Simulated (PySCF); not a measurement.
# Bi⁵⁷⁺, Bi⁵⁸⁺: ionisation energy in even-tempered 17s13p7d4f3g, part 2 of 2

Each state of bismuth is computed at each level; their differences give the ionisation energy. How far do the methods differ?

PySCF 2.14.0; even-tempered 17s13p7d4f3g, the spin-free X2C one-electron Hamiltonian (Gaussian nucleus). The scripts are equivalent inputs of a driver's runs.

## Step 3: Bi⁵⁸⁺

**UHF**

Contents of input.py:

```python
from pyscf import gto, scf, dft, mp, cc
mol = gto.M(atom="Bi 0 0 0", charge=58, spin=3, symmetry="D2h",
            basis=gto.etbs([(0, 17, 15, 2.5), (1, 13, 20, 2.5), (2, 7, 20, 2.5), (3, 4, 78, 2.7), (4, 3, 120, 2.7)]),
            nucmod="G")
mf = scf.UHF(mol).sfx2c1e()
mf.irrep_nelec = {'Ag': (5, 4), 'B1g': (1, 1), 'B2g': (1, 0), 'B3g': (1, 0), 'B1u': (2, 2), 'B2u': (2, 2), 'B3u': (2, 2)}
mf.kernel()
```

Log:

```text
damping factor = 0
level_shift factor = 0
DIIS = <class 'pyscf.scf.diis.CDIIS'>
diis_start_cycle = 1
diis_space = 10
diis_damp = 0
SCF conv_tol = 1e-09
SCF conv_tol_grad = None
number electrons alpha = 14  beta = 11
cycle= 1 E= -18475.7720187427  delta_E= -0.011  |g|= 0.0513  |ddm|= 0.00756
cycle= 2 E= -18475.7720289883  delta_E= -1.02e-05  |g|= 0.00167  |ddm|= 0.000263
cycle= 3 E= -18475.7720289999  delta_E= -1.15e-08  |g|= 8.63e-06  |ddm|= 9.59e-06
cycle= 4 E= -18475.7720289999  delta_E= -3.64e-11  |g|= 3.29e-07  |ddm|= 7.55e-08
converged SCF energy = -18475.7720289999  <S^2> = 3.7501142  2S+1 = 4.0000571
```

It used 12 s of CPU time after the integrals (shared host).

Orbital energies by shell (radii are means over both spins):

```
shell  electrons  mean orbital energy (eV)  spread (eV)  rms radius (bohr)
 1s α          1                  -94832.3            0             0.0178
 1s β          1                  -94831.7            0             0.0178
 2s α          1                  -20225.1            0             0.0715
 2s β          1                  -20194.9            0             0.0715
 2p α          3                  -17922.6            0             0.0659
 2p β          3                  -17890.9            0             0.0659
 3s α          1                   -7457.6            0              0.177
 3s β          1                   -7420.1            0              0.177
 3p α          3                   -6778.8            0              0.178
 3p β          3                   -6733.5            0              0.178
 3d α          5                   -6122.1        9.006              0.160
 3d β          2                   -6097.2            0              0.160
```

⟨S²⟩ = 3.750, ⟨L²⟩ = 12.00.

Spin-orbit constants on these orbitals (cm⁻¹; bare nucleus, screened nucleus, mean field): 3d 443600, 390100, 384900. To first order in LS coupling the lowest level has J = 9/2 and lies 71.6 eV below the centre of the term.

Spin-orbit coupling is strong in this species (close to jj coupling), so the high-spin LS determinant is a model state, not a physical level.

**LDA**

input.py differs from the last one in:

```diff
@@ -4,3 +4,3 @@
             nucmod="G")
-mf = scf.UHF(mol).sfx2c1e()
+mf = dft.UKS(mol, xc="LDA,VWN").sfx2c1e()
 mf.irrep_nelec = {'Ag': (5, 4), 'B1g': (1, 1), 'B2g': (1, 0), 'B3g': (1, 0), 'B1u': (2, 2), 'B2u': (2, 2), 'B3u': (2, 2)}
```

Log:

```text
damping factor = 0
level_shift factor = 0
DIIS = <class 'pyscf.scf.diis.CDIIS'>
diis_start_cycle = 1
diis_space = 10
diis_damp = 0
SCF conv_tol = 1e-09
SCF conv_tol_grad = None
number electrons alpha = 14  beta = 11
XC functionals = LDA,VWN
    P. A. M. Dirac.,  Math. Proc. Cambridge Philos. Soc. 26, 376 (1930)
    F. Bloch.,  Z. Phys. 57, 545 (1929)
    S. H. Vosko, L. Wilk, and M. Nusair.,  Can. J. Phys. 58, 1200 (1980)
cycle= 1 E= -18464.5868339031  delta_E= -0.0278  |g|= 0.0903  |ddm|= 0.0355
cycle= 2 E= -18464.5868436129  delta_E= -9.71e-06  |g|= 0.0073  |ddm|= 0.000619
cycle= 3 E= -18464.5868437751  delta_E= -1.62e-07  |g|= 0.000422  |ddm|= 7.78e-05
cycle= 4 E= -18464.5868437759  delta_E= -7.68e-10  |g|= 3.98e-06  |ddm|= 5.11e-06
converged SCF energy = -18464.5868437759  <S^2> = 3.7500191  2S+1 = 4.0000096
```

CPU time 0.78 s on a shared host, the integrals not counted.

**PBE**

input.py differs from the last one in:

```diff
@@ -4,3 +4,3 @@
             nucmod="G")
-mf = dft.UKS(mol, xc="LDA,VWN").sfx2c1e()
+mf = dft.UKS(mol, xc="PBE").sfx2c1e()
 mf.irrep_nelec = {'Ag': (5, 4), 'B1g': (1, 1), 'B2g': (1, 0), 'B3g': (1, 0), 'B1u': (2, 2), 'B2u': (2, 2), 'B3u': (2, 2)}
```

Log:

```text
damping factor = 0
level_shift factor = 0
DIIS = <class 'pyscf.scf.diis.CDIIS'>
diis_start_cycle = 1
diis_space = 10
diis_damp = 0
SCF conv_tol = 1e-09
SCF conv_tol_grad = None
number electrons alpha = 14  beta = 11
XC functionals = PBE
    J. P. Perdew, K. Burke, and M. Ernzerhof.,  Phys. Rev. Lett. 77, 3865 (1996)
    J. P. Perdew, K. Burke, and M. Ernzerhof.,  Phys. Rev. Lett. 78, 1396 (1997)
    J. P. Perdew, K. Burke, and M. Ernzerhof.,  Phys. Rev. Lett. 77, 3865 (1996)
    J. P. Perdew, K. Burke, and M. Ernzerhof.,  Phys. Rev. Lett. 78, 1396 (1997)
cycle= 1 E= -18478.1712202958  delta_E= -0.0226  |g|= 0.0225  |ddm|= 0.027
cycle= 2 E= -18478.171220749  delta_E= -4.53e-07  |g|= 0.000628  |ddm|= 0.000178
cycle= 3 E= -18478.171220751  delta_E= -1.95e-09  |g|= 8.93e-05  |ddm|= 9.7e-06
cycle= 4 E= -18478.171220751  delta_E= -4.37e-11  |g|= 9.6e-07  |ddm|= 1.08e-06
converged SCF energy = -18478.171220751  <S^2> = 3.7500273  2S+1 = 4.0000137
```

It used 1.1 s of CPU time after the integrals (shared host).

**PBE0**

input.py differs from the last one in:

```diff
@@ -4,3 +4,3 @@
             nucmod="G")
-mf = dft.UKS(mol, xc="PBE").sfx2c1e()
+mf = dft.UKS(mol, xc="PBE0").sfx2c1e()
 mf.irrep_nelec = {'Ag': (5, 4), 'B1g': (1, 1), 'B2g': (1, 0), 'B3g': (1, 0), 'B1u': (2, 2), 'B2u': (2, 2), 'B3u': (2, 2)}
```

Log:

```text
damping factor = 0
level_shift factor = 0
DIIS = <class 'pyscf.scf.diis.CDIIS'>
diis_start_cycle = 1
diis_space = 10
diis_damp = 0
SCF conv_tol = 1e-09
SCF conv_tol_grad = None
number electrons alpha = 14  beta = 11
XC functionals = PBE0
    C. Adamo and V. Barone.,  J. Chem. Phys. 110, 6158 (1999)
    M. Ernzerhof and G. E. Scuseria.,  J. Chem. Phys. 110, 5029 (1999)
cycle= 1 E= -18477.9119288574  delta_E= -0.0145  |g|= 0.0234  |ddm|= 0.0199
cycle= 2 E= -18477.9119298038  delta_E= -9.46e-07  |g|= 0.000383  |ddm|= 0.000153
cycle= 3 E= -18477.9119298043  delta_E= -5.2e-10  |g|= 3.54e-05  |ddm|= 5.2e-06
cycle= 4 E= -18477.9119298043  delta_E= -1.82e-11  |g|= 2.42e-06  |ddm|= 4.64e-07
converged SCF energy = -18477.9119298043  <S^2> = 3.7500424  2S+1 = 4.0000212
```

CPU time 2.9 s on a shared host, the integrals not counted.

**r2SCAN**

input.py differs from the last one in:

```diff
@@ -4,3 +4,3 @@
             nucmod="G")
-mf = dft.UKS(mol, xc="PBE0").sfx2c1e()
+mf = dft.UKS(mol, xc="R2SCAN").sfx2c1e()
 mf.irrep_nelec = {'Ag': (5, 4), 'B1g': (1, 1), 'B2g': (1, 0), 'B3g': (1, 0), 'B1u': (2, 2), 'B2u': (2, 2), 'B3u': (2, 2)}
```

Log:

```text
damping factor = 0
level_shift factor = 0
DIIS = <class 'pyscf.scf.diis.CDIIS'>
diis_start_cycle = 1
diis_space = 10
diis_damp = 0
SCF conv_tol = 1e-09
SCF conv_tol_grad = None
number electrons alpha = 14  beta = 11
XC functionals = R2SCAN
    J. W. Furness, A. D. Kaplan, J. Ning, J. P. Perdew, and J. Sun.,  J. Phys. Chem. Lett. 11, 8208-8215 (2020)
    J. W. Furness, A. D. Kaplan, J. Ning, J. P. Perdew, and J. Sun.,  J. Phys. Chem. Lett. 11, 9248-9248 (2020)
    J. W. Furness, A. D. Kaplan, J. Ning, J. P. Perdew, and J. Sun.,  J. Phys. Chem. Lett. 11, 8208-8215 (2020)
    J. W. Furness, A. D. Kaplan, J. Ning, J. P. Perdew, and J. Sun.,  J. Phys. Chem. Lett. 11, 9248-9248 (2020)
cycle= 1 E= -18478.4573672851  delta_E= -0.0148  |g|= 0.0302  |ddm|= 0.0166
cycle= 2 E= -18478.4573683598  delta_E= -1.07e-06  |g|= 0.000624  |ddm|= 0.000142
cycle= 3 E= -18478.4573683602  delta_E= -4.62e-10  |g|= 3.31e-05  |ddm|= 2.44e-06
cycle= 4 E= -18478.4573683602  delta_E=    0  |g|= 2.06e-06  |ddm|= 2.96e-07
converged SCF energy = -18478.4573683602  <S^2> = 3.7500541  2S+1 = 4.0000271
```

It used 2.3 s of CPU time after the integrals (shared host).

**BLYP**

input.py differs from the last one in:

```diff
@@ -4,3 +4,3 @@
             nucmod="G")
-mf = dft.UKS(mol, xc="R2SCAN").sfx2c1e()
+mf = dft.UKS(mol, xc="BLYP").sfx2c1e()
 mf.irrep_nelec = {'Ag': (5, 4), 'B1g': (1, 1), 'B2g': (1, 0), 'B3g': (1, 0), 'B1u': (2, 2), 'B2u': (2, 2), 'B3u': (2, 2)}
```

Log:

```text
damping factor = 0
level_shift factor = 0
DIIS = <class 'pyscf.scf.diis.CDIIS'>
diis_start_cycle = 1
diis_space = 10
diis_damp = 0
SCF conv_tol = 1e-09
SCF conv_tol_grad = None
number electrons alpha = 14  beta = 11
XC functionals = BLYP
    A. D. Becke.,  Phys. Rev. A 38, 3098 (1988)
    C. Lee, W. Yang, and R. G. Parr.,  Phys. Rev. B 37, 785 (1988)
    B. Miehlich, A. Savin, H. Stoll, and H. Preuss.,  Chem. Phys. Lett. 157, 200 (1989)
cycle= 1 E= -18479.5841521023  delta_E= -0.0239  |g|= 0.0284  |ddm|= 0.0274
cycle= 2 E= -18479.5841529127  delta_E= -8.1e-07  |g|= 0.00163  |ddm|= 0.000222
cycle= 3 E= -18479.5841529201  delta_E= -7.34e-09  |g|= 0.000132  |ddm|= 1.68e-05
cycle= 4 E= -18479.5841529201  delta_E= -6.91e-11  |g|= 2.57e-06  |ddm|= 1.54e-06
converged SCF energy = -18479.5841529201  <S^2> = 3.7500261  2S+1 = 4.000013
```

CPU time 1.1 s on a shared host, the integrals not counted.

**r2SCAN0**

input.py differs from the last one in:

```diff
@@ -4,3 +4,3 @@
             nucmod="G")
-mf = dft.UKS(mol, xc="BLYP").sfx2c1e()
+mf = dft.UKS(mol, xc="HYB_MGGA_XC_R2SCAN0").sfx2c1e()
 mf.irrep_nelec = {'Ag': (5, 4), 'B1g': (1, 1), 'B2g': (1, 0), 'B3g': (1, 0), 'B1u': (2, 2), 'B2u': (2, 2), 'B3u': (2, 2)}
```

Log:

```text
damping factor = 0
level_shift factor = 0
DIIS = <class 'pyscf.scf.diis.CDIIS'>
diis_start_cycle = 1
diis_space = 10
diis_damp = 0
SCF conv_tol = 1e-09
SCF conv_tol_grad = None
number electrons alpha = 14  beta = 11
XC functionals = HYB_MGGA_XC_R2SCAN0
    M. Bursch, H. Neugebauer, S. Ehlert, and S. Grimme.,  J. Chem. Phys. 156, 134105 (2022)
cycle= 1 E= -18478.1308757909  delta_E= -0.0113  |g|= 0.03  |ddm|= 0.0129
cycle= 2 E= -18478.1308776899  delta_E= -1.9e-06  |g|= 0.00064  |ddm|= 0.000184
cycle= 3 E= -18478.1308776908  delta_E= -8.95e-10  |g|= 3.46e-05  |ddm|= 3.15e-06
cycle= 4 E= -18478.1308776908  delta_E= -1.09e-11  |g|= 1.95e-06  |ddm|= 3.28e-07
converged SCF energy = -18478.1308776908  <S^2> = 3.7500656  2S+1 = 4.0000328
```

CPU time 4.1 s on a shared host, the integrals not counted.

**MP2 (outer shells)**

input.py differs from the last one in:

```diff
@@ -4,4 +4,5 @@
             nucmod="G")
-mf = dft.UKS(mol, xc="HYB_MGGA_XC_R2SCAN0").sfx2c1e()
+mf = scf.UHF(mol).sfx2c1e()
 mf.irrep_nelec = {'Ag': (5, 4), 'B1g': (1, 1), 'B2g': (1, 0), 'B3g': (1, 0), 'B1u': (2, 2), 'B2u': (2, 2), 'B3u': (2, 2)}
 mf.kernel()
+mp.UMP2(mf, frozen=5).kernel()
```

The driver printed no log here.

CPU time 2 s on a shared host, the integrals not counted.

With 15 electrons correlated, the MP2 correlation energy is -0.60436 hartree (-0.19885 same spin, -0.40551 opposite spin); the SCS form gives -0.55290. Largest pairs of shells: 3p-3d -0.2434, 3d-3d -0.1870, 3p-3p -0.0825, 3s-3d -0.0448, 3s-3p -0.0410.

Radial density 4πr²ρ of Bi⁵⁸⁺ at UHF, without picture-change correction:

```
r (bohr)  density  spin density
0.000365     6.08         0.000
0.000613     11.9         0.000
 0.00103     22.5        -0.001
 0.00174     40.6        -0.001
 0.00292     68.1        -0.002
 0.00491      101        -0.002
 0.00826      121        -0.002
  0.0139      111         0.013
  0.0234      103         0.186
  0.0393      144         1.671
  0.0661      126         8.949
   0.111      102        21.172
   0.187     81.1        13.127
   0.315     5.72         0.866
   0.529   0.0169         0.003
```

## Step 4: How the shells move

Highest occupied Hartree-Fock shell of each state: Bi⁵⁷⁺ 3d β at -5947.7 eV; Bi⁵⁸⁺ 3d β at -6097.2 eV.

## Step 5: Differences of total energies

Ionisation energy: Bi⁵⁷⁺ [Ar] 3d8 (3F) → Bi⁵⁸⁺ [Ar] 3d7 (4F).

```
                method  value (eV)  less the reference (eV)  CPU time, both states (s)
                   UHF      5940.6                    +48.6                         24
                   LDA      5940.0                    +48.0                        1.7
                   PBE      5940.2                    +48.2                        2.2
                  PBE0      5940.9                    +48.9                        5.9
                r2SCAN      5942.6                    +50.6                        4.1
                  BLYP      5940.2                    +48.2                        2.2
               r2SCAN0      5942.7                    +50.7                        7.5
    MP2 (outer shells)      5942.1                    +50.1                         28
SCS-MP2 (outer shells)      5942.1                    +50.1                         28
```

Reference: 5892 ± 6 eV (theoretical estimate listed by NIST; NIST Atomic Spectra Database, ionization energies). Spin-orbit coupling is strong in these open shells (close to jj coupling). The scalar numbers leave it out, so it can dominate the gap to the real levels. For this ion Breit and QED terms and the two-electron picture change, all absent here, are large against electron correlation.

Times are CPU seconds on a shared host without the integrals; correlated rows include their Hartree-Fock run, whose time holds the symmetry-adapted start and any spin-orbit constants, while functionals begin from orbitals already made.

## Step 6: Results

This closing draws on all 2 parts.

| quantity | value |
| --- | --- |
| ionisation energy, Bi⁵⁷⁺ | UHF 5940.6, MP2 (outer shells) 5942.1 eV; reference 5892 ± 6 |

In words: The methods span 2.706 eV, from LDA (5940.0) to r2SCAN0 (5942.7). The reference is uncertain or not like for like (spin-orbit coupling or other relativistic terms), so no ranking of close methods is drawn. All values hold for this basis alone; no basis-set limit was taken.
